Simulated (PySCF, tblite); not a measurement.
# C6H15PS: geometry, infrared bands and NMR shifts

Wanted: the infrared bands and NMR shifts of C6H15PS (`CCP(=S)(CC)CC`), by calculation.

Programs: tblite 0.8.0 and PySCF 2.14.0, with density-fitted response routines of our own. Each step states its level of theory. These are calculated values for one molecule in the gas phase, unless marked as measured. Atoms count from 0, in the outputs and in this text.

### Step 1. Starting geometry

23 atoms, charge 0, multiplicity 1; geometry from: force field or distance geometry start.

Bonds of the start (Å): C0–C1 1.52, C1–P2 1.81, P2–S3 1.72, P2–C4 1.80, C4–C5 1.50, P2–C6 1.80, C6–C7 1.49, C0–H8 1.11, C0–H9 1.13, C0–H10 1.11, C1–H11 1.11, C1–H12 1.10, C4–H13 1.12, C4–H14 1.11, C5–H15 1.11, C5–H16 1.10, C5–H17 1.11, C6–H18 1.12, C6–H19 1.12, C7–H20 1.12, C7–H21 1.11, C7–H22 1.10.

### Step 2. Optimising the geometry with GFN2-xTB

What the job is given:

```
{"job": {"kind": "relax", "xc": "GFN2-xTB", "basis": "xTB"}, "charge": 0, "multiplicity": 1}
C      2.811700     0.134900     0.872800
C      1.831400    -0.180000    -0.238700
P      0.121200    -0.278000     0.356200
S      0.117000    -1.091800     1.874100
C     -0.786100    -1.260400    -0.845400
C     -2.021100    -1.908500    -0.300700
C     -0.591600     1.351700     0.658700
C     -1.200200     2.005900    -0.529000
H      2.837000    -0.639900     1.664000
H      2.557800     1.128400     1.335600
H      3.808400     0.235000     0.395000
H      1.909900     0.611300    -1.007600
H      2.036000    -1.141400    -0.732700
H     -0.966800    -0.632500    -1.755200
H     -0.100700    -2.070100    -1.175600
H     -2.900000    -1.355400    -0.702100
H     -2.139400    -2.949900    -0.621900
H     -2.079400    -1.844400     0.808700
H      0.245400     2.006700     1.018200
H     -1.360300     1.238600     1.460400
H     -1.399500     3.077800    -0.260600
H     -0.562700     1.992900    -1.436200
H     -2.172900     1.596100    -0.828000
```

The run is started by

```
> OMP_NUM_THREADS=1 python probes_run.py task.json out
```

The driver reads the jobs from task.json and runs them one after another.

**Question.** This job is followed by: GFN2-xTB harmonic vibrations, gas phase; GIAO PBE0/pcSseg-1 NMR shielding, non-relativistic, gas phase. Predict these results of the whole session: strongest single infrared mode (GFN2-xTB); zero-point energy (GFN2-xTB); ¹³C shifts against TMS (PBE0/pcSseg-1, means over atoms taken as alike); ¹H shifts against TMS (PBE0/pcSseg-1, means over atoms taken as alike); ³¹P shifts against H3PO4 (PBE0/pcSseg-1); ³³S shifts against CS2 (PBE0/pcSseg-1); surface potential, 1st and 99th percentile.

The runs gave:

```
                                                               quantity                 value
                              strongest single infrared mode (GFN2-xTB)  803 cm⁻¹, 163 km/mol
                                           zero-point energy (GFN2-xTB)        123.8 kcal/mol
¹³C shifts against TMS (PBE0/pcSseg-1, means over atoms taken as alike)         29.1, 8.2 ppm
 ¹H shifts against TMS (PBE0/pcSseg-1, means over atoms taken as alike)        1.65, 1.16 ppm
                               ³¹P shifts against H3PO4 (PBE0/pcSseg-1)              40.1 ppm
                                 ³³S shifts against CS2 (PBE0/pcSseg-1)              -275 ppm
                               measured, and computed on the same scale   P2 δ 53.0, 40.1 ppm
                                  surface potential, 1st and 99th percentile    -1.50 V and 1.08 V
```

**Reading.** Relaxing lowered the energy by 1.974 eV in 132 steps; the close pair that moved most is P2–S3, from 1.722 to 1.939 Å. No mode is imaginary among the 63: a minimum at this level. The strongest single mode, at 803 cm⁻¹, is spread over many atoms; the largest shares are those of P2, S3. GFN2-xTB is a fitted tight-binding method: band positions and strengths are rough. Its intensities can rank the bands wrongly. At PBE0/pcSseg-1: Shielding is most anisotropic at S3 (span 313 ppm, paramagnetic term -282 ppm). The one measured ³¹P shift is missed by -12.9 ppm (computed less measured, unscaled). Vibration, temperature and solvent are missing from the calculation, and it holds one conformer, so part of the miss against the measured shifts is not the functional's.

**Sources of the measured values.**

From E. Pretsch, P. Bühlmann, M. Badertscher, Structure Determination of Organic Compounds, 4th ed., Springer 2009: ³¹P shift of P2 against 85 % H3PO4 (phase not stated) 53 ppm.

Timing: one of the runs behind this, the PBE0/pcSseg-1 NMR shielding run (23 atoms in its input), took 66 s of wall time on one thread (processor not recorded).
